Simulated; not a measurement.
# Zr2InN: densities and their differences

Aim: see in Zr2InN how the density differs from that of free atoms, which states sit where, how the density follows a moved atom, how the functional moves the density and where a hole goes. The geometry is as listed and is not relaxed.

Program: an electronic-structure code. Level of theory: DFT PBEsol, scalar-relativistic, plane waves, PAW. These are calculated values, not measurements.

## (1) The system as given

Symmetry: P6_3/mmc, No. 194, hexagonal system. Conventional cell: a = 3.290 Å, b = 3.290 Å, c = 14.931 Å, α = 90.00°, β = 90.00°, γ = 120.00°. Zr (site symmetry 3m) has 3 N at 2.27 Å as nearest neighbours. In (site symmetry -6m2) is surrounded by 6 Zr at 3.12 Å and 6 In at 3.29 Å. N (site symmetry -3m) is surrounded by 6 Zr at 2.27 Å.

As a file:

```xyz
8
Lattice="3.2902 0.0000 0.0000 -1.6451 2.8494 0.0000 0.0000 0.0000 14.9312" Properties=species:S:1:pos:R:3 pbc="T T T"
Zr    1.6451    0.9498   13.6794
Zr    0.0000    1.8996    1.2518
Zr    0.0000    1.8996    6.2138
Zr    1.6451    0.9498    8.7174
In    1.6451    0.9498    3.7328
In    0.0000    1.8996   11.1984
N     0.0000    0.0000    0.0000
N     0.0000    0.0000    7.4656
```

The structure comes from the Materials Project (structure only).

## (2) Ground state at the listed geometry

input.yaml reads:

```yaml
crystal:
  lattice:
    - [3.2902127377, 0.0, 0.0]
    - [-1.6451063689, 2.8494078147, 0.0]
    - [0.0, 0.0, 14.93118155]
  atoms:
    - { symbol: Zr, position: [0.66666667, 0.33333333, 0.91616372] }
    - { symbol: Zr, position: [0.33333333, 0.66666667, 0.08383628] }
    - { symbol: Zr, position: [0.33333333, 0.66666667, 0.41616372] }
    - { symbol: Zr, position: [0.66666667, 0.33333333, 0.58383628] }
    - { symbol: In, position: [0.66666667, 0.33333333, 0.25] }
    - { symbol: In, position: [0.33333333, 0.66666667, 0.75] }
    - { symbol: "N", position: [0.0, 0.0, 0.0] }
    - { symbol: "N", position: [0.0, 0.0, 0.5] }
basis:
  ecutwfc: 500
  fft_grid_basis: typed
kpoints:
  mp_grid: { grid: [9, 9, 2] }
hamiltonian:
  xc: pbesol
scf:
  occupations: { method: gaussian, width: 0.05 }
output:
  forces: true
  stress: true
  eigenvalues: true
  bader: true
  write_density: true
  volumetric_format: npy
  elf: true
```

The run is started by

```
$ dft run input.yaml --threads 2 --pin off --max-ram 5120MiB --backend cpu --events-out ev --progress --plain --runs-dir out
```

Standard output (excerpt; [...] marks lines left out):

```text
Warning: RAYON_NUM_THREADS=2 ignored (pool sized by the plan → 2); use --threads N
[...]
Pseudopotentials: kind: paw
Pseudopotential: Zr, paw, valence charge 12, recommended cutoff 420 eV (normal), Zr.paw
Pseudopotential: In, paw, valence charge 13, recommended cutoff 420 eV (normal), In.paw
Pseudopotential: N, paw, valence charge 5, recommended cutoff 420 eV (normal), N.paw
Functional definition: PBEsol
[...]
Crystal: 8 atoms, lattice volume = 139.982 Å³
Basis set: ecut = 500 eV, 3481 PW (Γ), exchange–correlation on 48×48×240 points (8 copies of the dense FFT grid, shifted against one another)
Bands: 51, of which v1, the nominal top of the filled ones, is band 42 counted from 1 (41 counted from 0)
Symmetry: 24 space group operations
Space group: P63/mmc (ITA 194), of the structure as read, at distance tolerance 5.2e-5 Å
k-points: 24 of 162
[...]
SCF iter   1: F=—  HF=-28332.065379 eV  |F-HF|=—  |Δ(HF+E_count)|=         —  Δρ=7.24e-3  dr2=6.97e-2  ethr=1.77e-3  ⟨swp⟩=6.5  Hψ=5013  notcnv=0  defer=4
[...]
SCF iter   6: F=-28332.051204 eV  HF=-28332.051204 eV  |F-HF|=1.69e-8  |Δ(HF+E_count)|=   6.93e-9  Δρ=3.93e-6  dr2=2.23e-8  ethr=1.19e-10  ⟨swp⟩=10.3  Hψ=5299  notcnv=0
[...]
SCF converged after 6 iterations
Free energy (F): -28332.051204 eV
[...]
E sigma→0 (E₀):  -28332.050414 eV
Entropy (-TS):   -0.001579 eV (-0.197 meV/atom)
Fermi energy:    14.420530 eV
[...]
--- Forces (eV/Å), atoms counted from 1 ---
  atom   1  Zr    -0.00000000    -0.00000000     0.24524128
  atom   2  Zr     0.00000000     0.00000000    -0.24524128
  atom   3  Zr     0.00000000     0.00000000     0.24524128
  atom   4  Zr    -0.00000000    -0.00000000    -0.24524128
  atom   5  In     0.00000000    -0.00000000     0.00000000
  atom   6  In     0.00000000     0.00000000     0.00000000
  atom   7  N     -0.00000000    -0.00000000     0.00000000
  atom   8  N      0.00000000    -0.00000000     0.00000000
[...]
--- Stress (GPa, compression-positive) ---
       -4.149870       0.000000       0.000000
        0.000000      -4.149870       0.000000
        0.000000       0.000000      -4.084037
  P = ⅓ Tr σ = -4.1279 GPa (-41.279 kbar)
--- Band table (eV; the first three rows and the last of 24) ---
[...]
--- Bader charges: 8 sites ---
  site symbol  charge [e]  shift [e]
     0     Zr      1.3459     0.0005
     1     Zr      1.3459     0.0005
     2     Zr      1.3459     0.0005
     3     Zr      1.3459     0.0005
     4     In     -0.8104     0.0000
     5     In     -0.8104     0.0000
     6      N     -1.8814     0.0010
     7      N     -1.8814     0.0010
  estimated error of the sums over rays = 4.3e-4 e
```

Wall time 22 s (2 threads of Arm Neoverse V2, shared host); peak memory 0.56 GiB.

## (3) Density, ELF and deformation density

Density in a lattice plane of the grid's cell (edges 3.29 and 14.93 Å, at 0.333 of the third edge), which holds Zr and In.

Values in e/Å³, 12 rows by 6 columns:
```
 0.37  0.17  0.37  3.44  2.85  3.44
 0.16  0.16  0.16  0.18  0.23  0.18
 0.34  0.60  0.34  0.16  0.13  0.16
 0.16  0.16  0.16  0.18  0.23  0.18
 0.37  0.17  0.37  3.44  2.85  3.44
 0.34  0.51  0.34  0.22  0.23  0.22
 0.37  0.72  0.37  0.17  0.15  0.17
 0.16  0.13  0.16  0.24  0.31  0.24
 0.34  0.14  0.35  4.09 12.96  4.07
 0.16  0.13  0.16  0.24  0.31  0.24
 0.37  0.72  0.37  0.17  0.15  0.17
 0.34  0.51  0.34  0.22  0.23  0.22
```
Columns run along the first of these edges and rows up along the second, over one cell in 6 and 12 even steps from the bottom left corner. Atoms in the plane (fractional): Zr at (0.67, 0.92), Zr at (0.67, 0.58), In at (0.67, 0.25).

ELF in the same plane.

Ten even steps from '0' (0.00) to '9' (0.81):
```
141999
222939
252252
333434
232343
333434
252252
222939
141999
575111
111242
242373
212787
333323
232101
333323
212787
242373
111242
575111
```
Columns run along the first of these edges and rows up along the second, over one cell in 6 and 20 even steps from the bottom left corner. Atoms in the plane (fractional): Zr at (0.67, 0.92), Zr at (0.67, 0.58), In at (0.67, 0.25).

Both are smooth fields of the valence electrons: close to the nuclei they are not physical.

Outside the cores ELF peaks at 0.82 in the shell around N, 0.7 Å from N; 0.71 beside In, off the lines to its neighbours, 1.7 Å from In.

The reference for the deformation density is the superposition of neutral spherical atoms (taken from a run stopped after its first cycle, not shown).

Deformation density: the crystal less neutral atoms. These are valence pseudo-densities (PAW): inside the atomic spheres they are not the true ones.

Deformation density in a lattice plane of the grid's cell (edges 3.29 and 14.93 Å, at 0.333 of the third edge), which holds Zr and In.

Values in 10⁻³ e/Å³, 12 rows by 6 columns:
```
 -25.38   -3.36  -25.44   -9.03 -178.75   -9.15
  12.02   22.75   11.99   -9.71  -13.26   -9.69
 -21.70  -39.96  -21.64   10.08   20.40   10.04
  12.02   22.75   11.99   -9.71  -13.26   -9.69
 -25.38   -3.36  -25.44   -9.03 -178.75   -9.15
  34.62   66.38   34.49  -13.61  -24.44  -13.52
 -25.38  -31.35  -25.35    0.20   15.02    0.16
  12.02   -5.60   12.08   40.84   48.70   40.80
 -21.70    4.52  -21.79  -32.68   70.86  -32.88
  12.02   -5.60   12.08   40.84   48.70   40.80
 -25.38  -31.35  -25.35    0.20   15.02    0.16
  34.62   66.38   34.49  -13.61  -24.44  -13.52
```
Columns run along the first of these edges and rows up along the second, over one cell in 6 and 12 even steps from the bottom left corner. Atoms in the plane (fractional): Zr at (0.67, 0.92), Zr at (0.67, 0.58), In at (0.67, 0.25).

What does the deformation density say about the bonding?

N–Zr (2.27 Å): Δρ is +0.02 e/Å³ at the midpoint: little charge gathers at the midpoint.
In–Zr (3.12 Å): Δρ is +0.02 e/Å³ at the midpoint.
Zr–Zr (3.14 Å): Δρ is −0.02 e/Å³ at the midpoint.
In all about 0.19 e an atom is rearranged against the free atoms.
Bader charges: Zr +1.35, In −0.81 and N −1.88 e.

## (4) Energy-resolved densities and projections

The windows are set from the levels of the base run, in eV from its Fermi level.

input.yaml, as its differences from that of step 2:

```diff
@@ -23,9 +23,28 @@
   occupations: { method: gaussian, width: 0.05 }
+  n_extra_bands: 8
 output:
   forces: true
-  stress: true
+  stress: false
   eigenvalues: true
-  bader: true
-  write_density: true
+  bader: false
+  write_density: false
   volumetric_format: npy
-  elf: true
+  band_densities:
+    - { e_range: [-0.25, 0.25] }
+    - { e_range: [-1.2, 0.0] }
+    - { e_range: [0.0, 1.2] }
+    - { e_range: [-8.37, -5.57] }
+    - { e_range: [-5.57, -2.78] }
+    - { e_range: [-14.46, -13.92] }
+    - { e_range: [-15.09, -14.7] }
+  dos:
+    e_range: [-30, 8]
+    de: 0.02
+    method: { smearing: { sigma: 0.03, scheme: gaussian } }
+    projected: { site_lists: { In: [In], "N": ["N"], Zr: [Zr] } }
+checkpoint:
+  read: start.run
+  write: ck
+  compress: false
+  write_wavefunctions: false
+  write_every: 100000
```

The run is started by

```
$ dft run input.yaml --threads 2 --pin off --max-ram 5120MiB --backend cpu --events-out ev --progress --plain --runs-dir out
```

Standard output (excerpt; [...] marks lines left out):

```text
Warning: RAYON_NUM_THREADS=2 ignored (pool sized by the plan → 2); use --threads N
scf.n_extra_bands = 8 over 42 filled bands (N_el = 84.0): the run solves 50 bands
[...]
Pseudopotentials: kind: paw
Pseudopotential: Zr, paw, valence charge 12, recommended cutoff 420 eV (normal), Zr.paw
Pseudopotential: In, paw, valence charge 13, recommended cutoff 420 eV (normal), In.paw
Pseudopotential: N, paw, valence charge 5, recommended cutoff 420 eV (normal), N.paw
Functional definition: PBEsol
[...]
Crystal: 8 atoms, lattice volume = 139.982 Å³
Basis set: ecut = 500 eV, 3481 PW (Γ), exchange–correlation on 48×48×240 points (8 copies of the dense FFT grid, shifted against one another)
Bands: 50, of which v1, the nominal top of the filled ones, is band 42 counted from 1 (41 counted from 0)
Symmetry: 24 space group operations
Space group: P63/mmc (ITA 194), of the structure as read, at distance tolerance 5.2e-5 Å
[...]
  atom   4  Zr    -0.00000000    -0.00000000    -0.24517204
  atom   5  In    -0.00000000    -0.00000000     0.00000000
  atom   6  In     0.00000000     0.00000000     0.00000000
  atom   7  N     -0.00000000    -0.00000000     0.00000000
  atom   8  N     -0.00000000     0.00000000     0.00000000
[...]
--- Band table (eV; the first three rows and the last of 24) ---
[...]
--- Band densities, each state counted as filled ---
  window                                       electrons  max residual (eV)  cut levels
  e_range: [-0.25, 0.25]                        1.864198             3.1e-4           0
  e_range: [-1.2, 0]                            3.728395             2.2e-6           0
  e_range: [0, 1.2]                             4.518519             3.1e-4           0
  e_range: [-8.37, -5.57]                       4.987654             2.1e-6           0
  e_range: [-5.57, -2.78]                      11.098765             1.3e-6           0
  e_range: [-14.46, -13.92]                    20.000000             7.2e-7           0
  e_range: [-15.09, -14.7]                      4.000000             5.5e-7           0
```

Run time: 6.4 s. Hardware: 2 threads of Arm Neoverse V2, shared host; peak memory 0.55 GiB.

```tsv
window (eV from the Fermi level)	what it holds	electrons a cell	main Löwdin character
−15.09 to −14.70 eV	a separate group of bands (semicore or deep states)	4.00	N 2s (70 %), Zr 4d (15 %) and Zr 5s (10 %)
−14.5 to −13.9 eV	a separate group of bands (semicore or deep states)	20.00	In 4d (over 95 %)
−8.4 to −5.6 eV	the lower third of the occupied valence band	4.99	N 2p (30 %), Zr 4d (20 %) and In 5s (20 %)
−5.6 to −2.8 eV	the middle third of the occupied valence band	11.10	N 2p (50 %), Zr 4d (25 %) and In 5s (10 %)
−1.2 to 0.0 eV	the filled states just under the Fermi level	3.73	Zr 4d (75 %) and In 5p (15 %)
−0.25 to +0.25 eV	the states at the Fermi level	1.86	Zr 4d (80 %) and In 5p (10 %)
0.0 to +1.2 eV	the empty states just over the Fermi level	4.52	Zr 4d (80 %) and In 5p (10 %)
```

Density of the states at the Fermi level, scaled to one electron a cell, in a lattice plane of the grid's cell (edges 3.29 and 14.93 Å, at 0.333 of the third edge), which holds Zr and In.

Values in 10⁻³ per Å³, 12 rows by 6 columns:
```
10.85  6.92 10.86 20.28 18.03 20.29
 5.14  4.13  5.14 10.05 16.50 10.04
 4.10  3.29  4.11  6.17  6.88  6.17
 5.14  4.13  5.14 10.05 16.50 10.04
10.85  6.92 10.86 20.28 18.03 20.29
 3.81  3.08  3.81  6.81  9.95  6.80
10.85 14.35 10.84  6.86  5.64  6.87
 5.14  6.23  5.13  3.20  2.03  3.21
 4.10  4.30  4.10  4.98 14.89  4.96
 5.14  6.23  5.13  3.20  2.03  3.21
10.85 14.35 10.84  6.86  5.64  6.87
 3.81  3.08  3.81  6.81  9.95  6.80
```
Columns run along the first of these edges and rows up along the second, over one cell in 6 and 12 even steps from the bottom left corner. Atoms in the plane (fractional): Zr at (0.67, 0.92), Zr at (0.67, 0.58), In at (0.67, 0.25).

Löwdin projections on the PAW files' atomic orbitals give Zr 4d (80 %) and In 5p (10 %). In space (atomic cells sized by Bader volumes) the density divides as Zr about 65 %, In about 25 % and N about 10 %. 

## (5) Moving In6 by 0.15 Å

The shift is (0.000, 0.150, 0.000) Å; all periodic copies of the atom move with it.

input.yaml, as its differences from that of step 2:

```diff
@@ -11,3 +11,3 @@
     - { symbol: In, position: [0.66666667, 0.33333333, 0.25] }
-    - { symbol: In, position: [0.33333333, 0.66666667, 0.75] }
+    - { symbol: In, position: [0.3596545886, 0.7193091872, 0.75] }
     - { symbol: "N", position: [0.0, 0.0, 0.0] }
@@ -30,2 +30 @@
   volumetric_format: npy
-  elf: true
```

The run is started by

```
$ dft run input.yaml --threads 2 --pin off --max-ram 5120MiB --backend cpu --events-out ev --progress --plain --runs-dir out
```

Standard output (excerpt; [...] marks lines left out):

```text
Warning: RAYON_NUM_THREADS=2 ignored (pool sized by the plan → 2); use --threads N
[...]
Pseudopotentials: kind: paw
Pseudopotential: Zr, paw, valence charge 12, recommended cutoff 420 eV (normal), Zr.paw
Pseudopotential: In, paw, valence charge 13, recommended cutoff 420 eV (normal), In.paw
Pseudopotential: N, paw, valence charge 5, recommended cutoff 420 eV (normal), N.paw
Functional definition: PBEsol
[...]
Crystal: 8 atoms, lattice volume = 139.982 Å³
Basis set: ecut = 500 eV, 3481 PW (Γ), exchange–correlation on 48×48×240 points (8 copies of the dense FFT grid, shifted against one another)
Bands: 51, of which v1, the nominal top of the filled ones, is band 42 counted from 1 (41 counted from 0)
Symmetry: 4 space group operations
Space group: Amm2 (ITA 38), of the structure as read, at distance tolerance 5.2e-5 Å
k-points: 50 of 162 (time reversal used)
[...]
  atom   2  Zr     0.00000000    -0.01015019    -0.24657969
  atom   3  Zr     0.00000000    -0.01015019     0.24657969
  atom   4  Zr    -0.00000000     0.12805895    -0.27322025
  atom   5  In    -0.00000000     0.00472027     0.00000000
  atom   6  In     0.00000000    -0.32436496    -0.00000000
  atom   7  N     -0.00000000     0.04191348     0.00401324
  atom   8  N     -0.00000000     0.04191348    -0.00401324
[...]
--- Stress (GPa, compression-positive) ---
       -4.491636      -0.000000      -0.000000
       -0.000000      -3.765468      -0.000000
       -0.000000      -0.000000      -3.907064
  P = ⅓ Tr σ = -4.0547 GPa (-40.547 kbar)
--- Band table (eV; the first three rows and the last of 50) ---
[...]
--- Bader charges: 8 sites ---
  site symbol  charge [e]  shift [e]
     0     Zr      1.3445     0.0005
     1     Zr      1.3462     0.0005
     2     Zr      1.3462     0.0005
     3     Zr      1.3445     0.0005
     4     In     -0.8107     0.0000
     5     In     -0.8082     0.0000
     6      N     -1.8812     0.0010
     7      N     -1.8812     0.0010
  estimated error of the sums over rays = 4.3e-4 e
```

Wall time 33 s (2 threads of Arm Neoverse V2, shared host); peak memory 0.63 GiB.

Change of the density less the rigid motion of the neutral atom's own density.

About 0.07 e is rearranged in the cell. The largest gain outside the cores, 0.02 e/Å³, lies at the edge of the In core regions, and the largest loss, 0.01 e/Å³, at the edge of the In core regions.

The force on it changes by 0.32 eV/Å along the move, against it: a stiffness of about 2.2 eV/Å² for this sublattice shift.

(Part 1 of 2 ends here.)
